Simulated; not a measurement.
# C₂H₆AlPSi: a spread of methods and bases, part 2 of 2

Gaussian basis; the settings change from run to run. The steps go on from the part before.

## Step 7: RPBE/6-31G*

Set apart from the defaults: D3(BJ) with three-body dispersion.

File in.yaml:

```yaml
crystal:
  periodic: [false, false, false]
  atoms:
    - {symbol: C, position_ang: [0.504667, 1.373979, 1.238123]}
    - {symbol: C, position_ang: [-0.254207, 0.436352, 1.084032]}
    - {symbol: Si, position_ang: [-1.214373, -1.035782, 0.475514]}
    - {symbol: P, position_ang: [-0.189184, -1.521481, -1.432949]}
    - {symbol: Al, position_ang: [0.743604, 0.660204, -1.140546]}
    - {symbol: H, position_ang: [1.141373, 2.204950, 1.450368]}
    - {symbol: H, position_ang: [-1.159128, -2.067667, 1.538872]}
    - {symbol: H, position_ang: [-2.607139, -0.563479, 0.289070]}
    - {symbol: H, position_ang: [0.884490, -2.119980, -0.711244]}
    - {symbol: H, position_ang: [-0.106865, 1.836136, -1.780968]}
    - {symbol: H, position_ang: [2.322161, 0.739768, -0.989670]}
basis:
  gaussian: {orbitals: "6-31G*"}
hamiltonian: {xc: {name: RPBE}, dispersion: d3bjatm}
```

Launch:

```console
$ dft run in.yaml --threads 4 --pin off --events-out ev --progress --plain --max-ram 10444MiB
```

Output:

```text
Functional definition: RPBE
  name "RPBE"
  cite "Hammer, Hansen & Nørskov, Phys. Rev. B 59, 7413 (1999) doi:10.1103/PhysRevB.59.7413"
  cite "Perdew, Burke & Ernzerhof, Phys. Rev. Lett. 77, 3865 (1996) doi:10.1103/PhysRevLett.77.3865"
  parameter kappa = 0.804
  parameter beta = 0.06672455060314922
  exchange = rpbe_x(kappa = kappa, mu = beta*pi^2/3)
  correlation = pbe_c(beta = beta)
1210 factors; their error is unknown
mean field evaluation 1: about -25925.7912 eV, gradient 4.0e1 eV
mean field evaluation 2: about -25922.7097 eV, gradient 5.2e1 eV
mean field evaluation 4: about -25930.1735 eV, gradient 8.0e0 eV
mean field evaluation 8: about -25930.2698 eV, gradient 1.4e-1 eV
mean field evaluation 16: about -25930.2699 eV, gradient 3.2e-5 eV
mean field -25930.26987366 eV, -952.9198416888 hartree, gradient 3.2e-5 eV, S^2 0.000000; 0 other end points of the search recorded, 0 dependent functions left out
reference -25930.26992175 eV, -952.9198434561 hartree; 30, 30 occupied and 69, 69 virtual orbitals, 1210 factors
Total energy: -25932.51264722 eV, -953.0022620970 hartree
```

Run time: 0.95 s. Hardware: 4 threads of Arm Neoverse V1, shared host.

## Step 8: wB97X/pcseg-2

Edit in.yaml of step 7 so:

```diff
@@ -15,3 +15,3 @@
 basis:
-  gaussian: {orbitals: "6-31G*"}
-hamiltonian: {xc: {name: RPBE}, dispersion: d3bjatm}
+  gaussian: {orbitals: pcseg-2}
+hamiltonian: {xc: {name: wB97X}}
```

Launched as before.

Output (excerpt; [...] marks lines left out):

```text
Functional definition: wB97X
  name "wB97X"
  cite "Chai & Head-Gordon, J. Chem. Phys. 128, 084106 (2008) doi:10.1063/1.2834918"
  cite "Becke, J. Chem. Phys. 107, 8554 (1997) doi:10.1063/1.475007"
[...]
  # The coefficients of nought are those of the uniform gas.
[...]
      + exact_x_lr(omega)
[...]
      + integral(e_c_pw_opposite_spin*poly(b97_u_opposite, 1, cos1, cos2, cos3, cos4))
1427 factors; their error is unknown
339 factors; integrals over basis functions are off by at most 1.2e-5 eV
[...]
mean field -25934.61203090 eV, -953.0794130243 hartree, gradient 1.3e-5 eV, S^2 0.000000; 0 other end points of the search recorded, 0 dependent functions left out
reference -25934.61198145 eV, -953.0794112068 hartree; 30, 30 occupied and 216, 216 virtual orbitals, 1427 factors
Total energy: -25934.61198145 eV, -953.0794112068 hartree
```

Wall time 8.5 s (4 threads of Arm Neoverse V1, shared host); peak memory 0.67 GiB.

## Step 9: PBEsol/6-31++G**

Edit in.yaml of step 8 so:

```diff
@@ -15,3 +15,4 @@
 basis:
-  gaussian: {orbitals: pcseg-2}
-hamiltonian: {xc: {name: wB97X}}
+  gaussian: {orbitals: "6-31++G**"}
+hamiltonian: {xc: {name: PBEsol}}
+output: {forces: true}
```

The command is unchanged.

Output (excerpt; [...] marks lines left out):

```text
Functional definition: PBEsol
  name "PBEsol"
  cite "Perdew et al., Phys. Rev. Lett. 100, 136406 (2008) doi:10.1103/PhysRevLett.100.136406"
  cite "Perdew, Burke & Ernzerhof, Phys. Rev. Lett. 77, 3865 (1996) doi:10.1103/PhysRevLett.77.3865"
  parent pbesol
[...]
1452 factors; their error is unknown
[...]
mean field -25864.02344133 eV, -950.4853302042 hartree, gradient 6.5e-5 eV, S^2 0.000000; 0 other end points of the search recorded, 0 dependent functions left out
[...]
reference -25864.02353657 eV, -950.4853337041 hartree; 30, 30 occupied and 113, 113 virtual orbitals, 1452 factors
Total energy: -25864.02353657 eV, -950.4853337041 hartree
Atom 0 at     0.504667     1.373979     1.238123 Å, force     1.085994     1.265611     0.072141 eV/Å
Atom 1 at    -0.254207     0.436352     1.084032 Å, force    -1.280344    -1.588447    -0.236506 eV/Å
Atom 2 at    -1.214373    -1.035782     0.475514 Å, force     0.107820     0.129824    -0.015826 eV/Å
Atom 3 at    -0.189184    -1.521481    -1.432949 Å, force    -0.174722    -0.004162    -0.376506 eV/Å
Atom 4 at     0.743604     0.660204    -1.140546 Å, force    -0.115441    -0.060441     0.162933 eV/Å
Atom 5 at     1.141373     2.204950     1.450368 Å, force     0.279954     0.384100     0.121849 eV/Å
Atom 6 at    -1.159128    -2.067667     1.538872 Å, force     0.009644    -0.203384     0.214118 eV/Å
Atom 7 at    -2.607139    -0.563479     0.289070 Å, force    -0.262993     0.081544    -0.049772 eV/Å
Atom 8 at     0.884490    -2.119980    -0.711244 Å, force     0.255941    -0.147472     0.153504 eV/Å
Atom 9 at    -0.106865     1.836136    -1.780968 Å, force    -0.131259     0.149609    -0.084640 eV/Å
Atom 10 at     2.322161     0.739768    -0.989670 Å, force     0.225405    -0.006781     0.038705 eV/Å
Dipole moment:     0.021990     0.100776     0.493517 e Å
```

It took 2 s on 4 threads of Arm Neoverse V1, shared host.

Largest force 2.054 eV/Å, dipole 2.42 D.

## Step 10: HSE06/def2-TZVP

This run has atoms shaken by 0.08 Å, D3(BJ) dispersion.

File in.yaml:

```yaml
crystal:
  periodic: [false, false, false]
  atoms:
    - {symbol: C, position_ang: [0.432195, 1.389603, 1.201095]}
    - {symbol: C, position_ang: [-0.238127, 0.431095, 1.037083]}
    - {symbol: Si, position_ang: [-1.192733, -0.999118, 0.531903]}
    - {symbol: P, position_ang: [-0.324090, -1.545538, -1.365263]}
    - {symbol: Al, position_ang: [0.841524, 0.643320, -1.134789]}
    - {symbol: H, position_ang: [1.115617, 2.338903, 1.364151]}
    - {symbol: H, position_ang: [-1.043722, -2.033619, 1.706778]}
    - {symbol: H, position_ang: [-2.550675, -0.557453, 0.234912]}
    - {symbol: H, position_ang: [0.705811, -2.052278, -0.628268]}
    - {symbol: H, position_ang: [-0.136112, 1.786680, -1.755337]}
    - {symbol: H, position_ang: [2.364309, 0.791122, -0.956641]}
basis:
  gaussian: {orbitals: def2-TZVP}
hamiltonian: {xc: {name: HSE06}, dispersion: d3bj}
output: {forces: true}
```

Launched as before.

Output (excerpt; [...] marks lines left out):

```text
Functional definition: HSE06
  name "HSE06"
  cite "Heyd, Scuseria & Ernzerhof, J. Chem. Phys. 118, 8207 (2003) doi:10.1063/1.1564060"
  cite "Krukau, Vydrov, Izmaylov & Scuseria, J. Chem. Phys. 125, 224106 (2006) doi:10.1063/1.2404663"
  cite "Heyd & Scuseria, J. Chem. Phys. 120, 7274 (2004) doi:10.1063/1.1668634"
  cite "Ernzerhof & Perdew, J. Chem. Phys. 109, 3313 (1998) doi:10.1063/1.476928"
  cite "Perdew, Burke & Ernzerhof, Phys. Rev. Lett. 77, 3865 (1996) doi:10.1103/PhysRevLett.77.3865"
  parent pbe
[...]
  # The whole range is PBE's own exchange, as in plane waves. The composition of these papers is wPBEh.
[...]
1453 factors; their error is unknown
107 factors; integrals over basis functions are off by at most 4.2e-7 eV
[...]
Atom 1 at    -0.238127     0.431095     1.037083 Å, force    -1.672122    -1.969054     0.034395 eV/Å
Atom 2 at    -1.192733    -0.999118     0.531903 Å, force    -0.465103    -1.605254     1.015206 eV/Å
Atom 3 at    -0.324090    -1.545538    -1.365263 Å, force     0.099928     0.712574    -1.330334 eV/Å
Atom 4 at     0.841524     0.643320    -1.134789 Å, force    -1.780204    -0.127581    -0.289376 eV/Å
Atom 5 at     1.115617     2.338903     1.364151 Å, force    -1.946161    -2.629351    -0.362611 eV/Å
Atom 6 at    -1.043722    -2.033619     1.706778 Å, force    -0.341795     0.802978    -0.996587 eV/Å
Atom 7 at    -2.550675    -0.557453     0.234912 Å, force    -0.557541     0.160625     0.368052 eV/Å
Atom 8 at     0.705811    -2.052278    -0.628268 Å, force     1.260819    -0.850152     0.573861 eV/Å
Atom 9 at    -0.136112     1.786680    -1.755337 Å, force     0.471997    -0.223831     0.089277 eV/Å
Atom 10 at     2.364309     0.791122    -0.956641 Å, force     0.620478    -0.070905     0.025200 eV/Å
Dipole moment:     0.143586     0.209139     0.466077 e Å
```

It took 4.1 s on 4 threads of Arm Neoverse V1, shared host; peak memory 0.65 GiB.

Largest force 7.278 eV/Å, dipole 2.55 D.

## Step 11: All runs side by side

```
            level  charge  multiplicity  geometry  functions  energy (eV)    time
PBEsol/def2-TZVPD       0             1   relaxed        257   -25866.842   3.5 s
  wB97X-V/cc-pVDZ       0             1    shaken        112   -25925.698     7 s
  LC-wPBE/pcseg-2       0             1    shaken        246   -25924.950   4.5 s
   PBE0-DH/STO-3G       0             1   relaxed         43   -25617.441  0.75 s
  BLYP/cc-pVTZ-DK      -1             2    shaken        246   -25980.368    21 s
      RPBE/6-31G*       0             1   relaxed         99   -25932.513  0.95 s
    wB97X/pcseg-2       0             1   relaxed        246   -25934.612   8.5 s
 PBEsol/6-31++G**       0             1   relaxed        143   -25864.024     2 s
  HSE06/def2-TZVP       0             1    shaken        209   -25921.534   4.1 s
```

## Step 12: Outcome

What follows sums up all 2 parts.

```
                                         quantity                   value
                                             runs                       9
                                         quickest  PBE0-DH/STO-3G, 0.75 s
                                          slowest   BLYP/cc-pVTZ-DK, 21 s
spread of total energies, same state and geometry                317.2 eV
```

Run time spans a factor of 28, from PBE0-DH/STO-3G to BLYP/cc-pVTZ-DK. The jobs differ in tasks and options as well as level. Total energies at one charge and spin differ by 317 eV between levels, so only differences within one level mean anything. At the PBE0-D4/def2-TZVP geometry and in the same state, the sound runs without point charges leave forces up to 2.05 eV/Å (PBEsol/6-31++G**), against 8.2 eV/Å where the atoms were moved.
